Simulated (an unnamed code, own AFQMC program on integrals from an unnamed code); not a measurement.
# The carbon atom (triplet): AFQMC on the coupled-cluster ladder, aug-cc-pVTZ

How near does AFQMC come to the top of the ladder for the carbon atom (triplet)?

Method: aug-cc-pVTZ, frozen cores; program: unnamed code, Gaussian basis, and an in-house AFQMC program on its integrals; all values are calculated.

Plan: Full CI; PBE (unrestricted); r2SCAN (unrestricted); PBE0 (unrestricted); B3LYP (unrestricted); wB97M-V (unrestricted); B2PLYP (unrestricted); CCSD(T) on UHF; Full CI; Full CI (quintet); CCSDT(Q) on UHF; Phaseless AFQMC, CISD trial on UHF; Phaseless AFQMC, single-determinant trial on UHF; Free-projection AFQMC, CISD trial on UHF.

### 1 The atom

A free atom, in its lowest state of this spin that the program finds.

1 atom, charge 0, spin multiplicity 3.

### 2 Full CI

File in.yaml:

```yaml
crystal:
  periodic: [false, false, false]
  atoms:
    - {symbol: C, position_ang: [0.000000, 0.000000, 0.000000]}
basis:
  gaussian: {orbitals: aug-cc-pVTZ}
magnetization: {spin_polarized: false, initial_magnetization: 2}
correlation: {method: fci, electrons: outside_noble_gas}
```

On the command line:

```
> dft run in.yaml --threads 1 --pin off --events-out ev --progress --plain --max-ram 15360MiB --backend cuda --devices 0, --max-vram 18GiB
```

Log:

```text
Functional definition: HF
  name "HF"
  cite "Fock, Z. Phys. 61, 126 (1930) doi:10.1007/BF01340294"
  parent pbe
  exchange = exact_x
  correlation = 0
445 factors; integrals over basis functions are off by at most 3.2e-8 eV
mean field evaluation 1: about -1024.6178 eV, gradient 7.2e0 eV
mean field evaluation 2: about -1024.6178 eV, gradient 7.2e0 eV
mean field evaluation 4: about -1025.5000 eV, gradient 1.5e0 eV
mean field evaluation 8: about -1025.5111 eV, gradient 2.1e-3 eV
mean field evaluation 16: about -1025.5111 eV, gradient 1.9e-4 eV
mean field evaluation 32: about -1025.5047 eV, gradient 8.2e-1 eV
mean field -1025.51107091 eV, -37.6868367397 hartree, gradient 1.5e-6 eV, S^2 2.000000; 3 other end points of the search recorded, 0 dependent functions left out
1 core orbitals not correlated: weight in the atoms' cores, before any rotation towards them, 1.000 or more for the frozen orbitals, at most 0.000 for the correlated occupied ones
reference -1025.51107091 eV, -37.6868367397 hartree; 3, 1 occupied and 42, 44 virtual orbitals, 445 factors
state -1028.10811516 eV, -37.7822763553 hartree
Total energy: -1028.10811516 eV, -37.7822763553 hartree
```

It took 30 s on 1 × NVIDIA H100 80GB HBM3 with 1 thread of AMD EPYC 7R13 (Zen 3), shared host.

From the report: 121,972 determinants, symmetry B2g.

### 3 PBE (unrestricted)

File in.yaml:

```yaml
crystal:
  periodic: [false, false, false]
  atoms:
    - {symbol: C, position_ang: [0.000000, 0.000000, 0.000000]}
basis:
  gaussian: {orbitals: aug-cc-pVTZ}
magnetization: {spin_polarized: true, initial_magnetization: 2}
hamiltonian: {xc: {name: PBE}}
output: {orbitals: {seedname: orbitals}}
```

On the command line:

```
> dft run in.yaml --threads 1 --pin off --events-out ev --progress --plain --max-ram 5120MiB --backend cpu
```

Log:

```text
Functional definition: PBE
  name "PBE"
  cite "Perdew, Burke & Ernzerhof, Phys. Rev. Lett. 77, 3865 (1996) doi:10.1103/PhysRevLett.77.3865"
  parent pbe
  parameter kappa = 0.804
  parameter beta = 0.06672455060314922
  exchange = pbe_x(kappa = kappa, mu = beta*pi^2/3)
  correlation = pbe_c(beta = beta)
197 factors; their error is unknown
mean field evaluation 1: about -1028.1631 eV, gradient 7.0e0 eV
mean field evaluation 2: about -1028.2979 eV, gradient 5.3e0 eV
mean field evaluation 4: about -1028.4774 eV, gradient 1.3e-2 eV
mean field evaluation 8: about -1028.4715 eV, gradient 1.0e-4 eV
mean field evaluation 16: about -1028.4715 eV, gradient 2.6e-4 eV
mean field -1028.47148159 eV, -37.7956298253 hartree, gradient 1.4e-5 eV, S^2 2.002888; 2 other end points of the search recorded, 0 dependent functions left out
reference -1028.47153736 eV, -37.7956318750 hartree; 4, 2 occupied and 42, 44 virtual orbitals, 197 factors
Total energy: -1028.47153736 eV, -37.7956318750 hartree
```

Wall time 0.63 s (1 thread of AMD EPYC 7R13 (Zen 3), shared host).

From the report: ⟨S²⟩ of the determinant 2.003 (pure triplet: 2.00).

### 4 r2SCAN (unrestricted)

in.yaml, as its differences from that of step 3:

```diff
@@ -7,3 +7,2 @@
 magnetization: {spin_polarized: true, initial_magnetization: 2}
-hamiltonian: {xc: {name: PBE}}
-output: {orbitals: {seedname: orbitals}}
+hamiltonian: {xc: {name: r2SCAN}}
```

The command is unchanged.

Log:

```text
Functional definition: r2SCAN
  name "r2SCAN"
  cite "Furness, Kaplan, Ning, Perdew & Sun, J. Phys. Chem. Lett. 11, 8208 (2020) doi:10.1021/acs.jpclett.0c02405"
  cite "Furness, Kaplan, Ning, Perdew & Sun, J. Phys. Chem. Lett. 11, 9248 (2020) doi:10.1021/acs.jpclett.0c03077"
  parent r2scan
  parameter k0 = 0.174
  parameter k1 = 0.065
  parameter a1 = 4.9479
  exchange = r2scan_x(k0 = k0, k1 = k1, a1 = a1)
  correlation = r2scan_c
197 factors; their error is unknown
mean field evaluation 1: about -1029.2666 eV, gradient 6.2e0 eV
mean field evaluation 2: about -1029.4328 eV, gradient 2.9e0 eV
mean field evaluation 4: about -1029.4790 eV, gradient 1.9e-2 eV
mean field evaluation 8: about -1029.4728 eV, gradient 6.1e-4 eV
mean field evaluation 16: about -1029.4728 eV, gradient 4.0e-2 eV
mean field -1029.47281946 eV, -37.8324283134 hartree, gradient 8.0e-6 eV, S^2 2.006616; 1 other end points of the search recorded, 0 dependent functions left out
reference -1029.47283928 eV, -37.8324290417 hartree; 4, 2 occupied and 42, 44 virtual orbitals, 197 factors
Total energy: -1029.47283928 eV, -37.8324290417 hartree
```

It took 1 s on 1 thread of AMD EPYC 7R13 (Zen 3), shared host.

From the report: ⟨S²⟩ of the determinant 2.007 (pure triplet: 2.00).

### 5 PBE0 (unrestricted)

in.yaml, as its differences from that of step 4:

```diff
@@ -7,2 +7,3 @@
 magnetization: {spin_polarized: true, initial_magnetization: 2}
-hamiltonian: {xc: {name: r2SCAN}}
+hamiltonian: {xc: {name: PBE0}}
+output: {orbitals: {seedname: orbitals}}
```

The command is unchanged.

Log:

```text
Functional definition: PBE0
  name "PBE0"
  cite "Adamo & Barone, J. Chem. Phys. 110, 6158 (1999) doi:10.1063/1.478522"
  cite "Perdew, Burke & Ernzerhof, Phys. Rev. Lett. 77, 3865 (1996) doi:10.1103/PhysRevLett.77.3865"
  parent pbe
  parameter a = 0.25
  parameter kappa = 0.804
  parameter beta = 0.06672455060314922
  exchange = (1 - a)*pbe_x(kappa = kappa, mu = beta*pi^2/3) + a*exact_x
  correlation = pbe_c(beta = beta)
197 factors; their error is unknown
mean field evaluation 1: about -1028.5875 eV, gradient 5.0e0 eV
mean field evaluation 2: about -1028.7070 eV, gradient 1.8e0 eV
mean field evaluation 4: about -1028.7267 eV, gradient 1.4e-2 eV
mean field evaluation 8: about -1028.7228 eV, gradient 1.2e-4 eV
mean field -1028.72279921 eV, -37.8048655778 hartree, gradient 1.4e-5 eV, S^2 2.003797; 0 other end points of the search recorded, 0 dependent functions left out
reference -1028.72283953 eV, -37.8048670592 hartree; 4, 2 occupied and 42, 44 virtual orbitals, 197 factors
Total energy: -1028.72283953 eV, -37.8048670592 hartree
```

Run time: 0.4 s. Hardware: 1 thread of AMD EPYC 7R13 (Zen 3), shared host.

From the report: ⟨S²⟩ of the determinant 2.004 (pure triplet: 2.00).

### 6 B3LYP (unrestricted)

in.yaml, as its differences from that of step 5:

```diff
@@ -7,3 +7,2 @@
 magnetization: {spin_polarized: true, initial_magnetization: 2}
-hamiltonian: {xc: {name: PBE0}}
-output: {orbitals: {seedname: orbitals}}
+hamiltonian: {xc: {name: B3LYP}}
```

Same command.

Log:

```text
Functional definition: B3LYP
  name "B3LYP"
  cite "Stephens, Devlin, Chabalowski & Frisch, J. Phys. Chem. 98, 11623 (1994) doi:10.1021/j100096a001"
  cite "Becke, Phys. Rev. A 38, 3098 (1988) doi:10.1103/PhysRevA.38.3098"
  cite "Lee, Yang & Parr, Phys. Rev. B 37, 785 (1988) doi:10.1103/PhysRevB.37.785"
  cite "Vosko, Wilk & Nusair, Can. J. Phys. 58, 1200 (1980) doi:10.1139/p80-159"
  parameter a0 = 0.2
  parameter ax = 0.72
  parameter ac = 0.81
  exchange = (1 - a0 - ax)*slater_x + ax*b88_x + a0*exact_x
  correlation = (1 - ac)*vwn_rpa_c + ac*lyp_c
197 factors; their error is unknown
mean field evaluation 1: about -1030.0280 eV, gradient 5.6e0 eV
mean field evaluation 2: about -1030.1590 eV, gradient 2.7e0 eV
mean field evaluation 4: about -1030.2014 eV, gradient 1.1e-2 eV
mean field evaluation 8: about -1030.1973 eV, gradient 4.6e-5 eV
mean field -1030.19732448 eV, -37.8590533817 hartree, gradient 4.6e-5 eV, S^2 2.003726; 0 other end points of the search recorded, 0 dependent functions left out
reference -1030.19751663 eV, -37.8590604433 hartree; 4, 2 occupied and 42, 44 virtual orbitals, 197 factors
Total energy: -1030.19751663 eV, -37.8590604433 hartree
```

Wall time 0.39 s (1 thread of AMD EPYC 7R13 (Zen 3), shared host).

From the report: ⟨S²⟩ of the determinant 2.004 (pure triplet: 2.00).

### 7 wB97M-V (unrestricted)

in.yaml, as its differences from that of step 6:

```diff
@@ -7,2 +7,3 @@
 magnetization: {spin_polarized: true, initial_magnetization: 2}
-hamiltonian: {xc: {name: B3LYP}}
+hamiltonian: {xc: {name: wB97M-V}}
+output: {orbitals: {seedname: orbitals}}
```

Same command.

Log (excerpt; [...] marks lines left out):

```text
Functional definition: wB97M-V
  name "wB97M-V"
  cite "Mardirossian & Head-Gordon, J. Chem. Phys. 144, 214110 (2016) doi:10.1063/1.4952647"
  cite "Becke, J. Chem. Phys. 107, 8554 (1997) doi:10.1063/1.475007"
  cite "Vydrov & Van Voorhis, J. Chem. Phys. 133, 244103 (2010) doi:10.1063/1.3521275"
  # Of w^i u^j: cxij and so on, Table III.
[...]
  gx(w, u) = 1 - cx + cx01*u + cx10*w
  gss(w, u) = css00 + css04*u^4 + css10*w + css20*w^2 + css43*w^4*u^3
  gos(w, u) = cos00 + cos10*w + (cos20 + cos21*u)*w^2 + (cos60 + cos61*u)*w^6
[...]
      + integral(e_c_pw_mod_opposite_spin*gos(b97_w_opposite, b97_u_opposite)) + vv10(b, c)
197 factors; their error is unknown
66 factors; integrals over basis functions are off by at most 1.4e-4 eV
[...]
mean field -1029.84507003 eV, -37.8461082697 hartree, gradient 5.2e-5 eV, S^2 2.002149; 0 other end points of the search recorded, 0 dependent functions left out
reference -1029.84512114 eV, -37.8461101476 hartree; 4, 2 occupied and 42, 44 virtual orbitals, 197 factors
Total energy: -1029.84512114 eV, -37.8461101476 hartree
```

Wall time 0.86 s (1 thread of AMD EPYC 7R13 (Zen 3), shared host).

From the report: ⟨S²⟩ of the determinant 2.002 (pure triplet: 2.00).

### 8 B2PLYP (unrestricted)

in.yaml, as its differences from that of step 7:

```diff
@@ -7,3 +7,3 @@
 magnetization: {spin_polarized: true, initial_magnetization: 2}
-hamiltonian: {xc: {name: wB97M-V}}
-output: {orbitals: {seedname: orbitals}}
+hamiltonian: {xc: {name: B2PLYP}}
+correlation: {electrons: outside_noble_gas}
```

The command is unchanged.

Log (excerpt; [...] marks lines left out):

```text
Functional definition: B2PLYP
  name "B2PLYP"
  cite "Grimme, J. Chem. Phys. 124, 034108 (2006) doi:10.1063/1.2148954"
  cite "Becke, Phys. Rev. A 38, 3098 (1988) doi:10.1103/PhysRevA.38.3098"
  cite "Lee, Yang & Parr, Phys. Rev. B 37, 785 (1988) doi:10.1103/PhysRevB.37.785"
[...]
273 factors; integrals over basis functions are off by at most 1.7e-4 eV
[...]
mean field -1028.70826248 eV, -37.8043313628 hartree, gradient 3.0e-6 eV, S^2 2.005726; 0 other end points of the search recorded, 0 dependent functions left out
1 core orbitals not correlated: weight in the atoms' cores, before any rotation towards them, 1.000 or more for the frozen orbitals, at most 0.000 for the correlated occupied ones
reference -1028.70837784 eV, -37.8043356022 hartree; 3, 1 occupied and 42, 44 virtual orbitals, 273 factors
second order -2.28045888 eV of doubles, -0.00000000 eV of singles
Total energy: -1029.32410174 eV, -37.8269630380 hartree
```

Wall time 0.49 s (1 thread of AMD EPYC 7R13 (Zen 3), shared host).

From the report: ⟨S²⟩ of the determinant 2.006 (pure triplet: 2.00).

### 9 CCSD(T) on UHF

File in.yaml:

```yaml
crystal:
  periodic: [false, false, false]
  atoms:
    - {symbol: C, position_ang: [0.000000, 0.000000, 0.000000]}
basis:
  gaussian: {orbitals: aug-cc-pVTZ}
magnetization: {spin_polarized: true, initial_magnetization: 2}
correlation: {method: ccsd_t, electrons: outside_noble_gas, hamiltonian_folder: ham}
```

On the command line:

```
> dft run in.yaml --threads 1 --pin off --events-out ev --progress --plain --max-ram 15360MiB --backend cuda --devices 0, --max-vram 18GiB
```

Log (excerpt; [...] marks lines left out):

```text
Functional definition: HF
  name "HF"
  cite "Fock, Z. Phys. 61, 126 (1930) doi:10.1007/BF01340294"
  parent pbe
[...]
273 factors; integrals over basis functions are off by at most 1.7e-4 eV
[...]
mean field -1025.64643581 eV, -37.6918113079 hartree, gradient 2.4e-6 eV, S^2 2.010235; 4 other end points of the search recorded, 0 dependent functions left out
1 core orbitals not correlated: weight in the atoms' cores, before any rotation towards them, 1.000 or more for the frozen orbitals, at most 0.000 for the correlated occupied ones
reference -1025.64643581 eV, -37.6918113079 hartree; 3, 1 occupied and 42, 44 virtual orbitals, 273 factors
second order -1.84354383 eV of doubles, -0.00000000 eV of singles
cycle   1  -2.20321267 eV  change   -3.6e-1 eV  update   4.6e-2
[...]
cycle   9  -2.39028834 eV  change   -4.9e-6 eV  update   1.5e-6
perturbative correction -0.05911583 eV, -0.0021724667 hartree
Total energy: -1028.09583998 eV, -37.7818252508 hartree
```

It took 4.8 s on 1 × NVIDIA H100 80GB HBM3 with 1 thread of AMD EPYC 7R13 (Zen 3), shared host.

From the report: ⟨S²⟩ of the determinant 2.010 (pure triplet: 2.00); correlation -2.4494 eV; T1 0.010; largest double amplitude 0.07.

This run also writes the integrals to the folder ham.

### 10 Full CI

File in.yaml:

```yaml
hamiltonian:
  integrals:
    folder: ../ham
correlation: {method: fci}
```

Launched as before.

Log:

```text
Functional definition: HF
  name "HF"
  cite "Fock, Z. Phys. 61, 126 (1930) doi:10.1007/BF01340294"
  parent pbe
  exchange = exact_x
  correlation = 0
reference -1025.64643581 eV, -37.6918113079 hartree; 3, 1 occupied and 42, 44 virtual orbitals, 273 factors
state -1028.11073371 eV, -37.7823725853 hartree
Total energy: -1028.11073371 eV, -37.7823725853 hartree
```

Run time: 26 s. Hardware: 1 × NVIDIA H100 80GB HBM3 with 1 thread of AMD EPYC 7R13 (Zen 3), shared host.

From the report: 79,609 determinants.

(Part 1 of 2 ends here.)
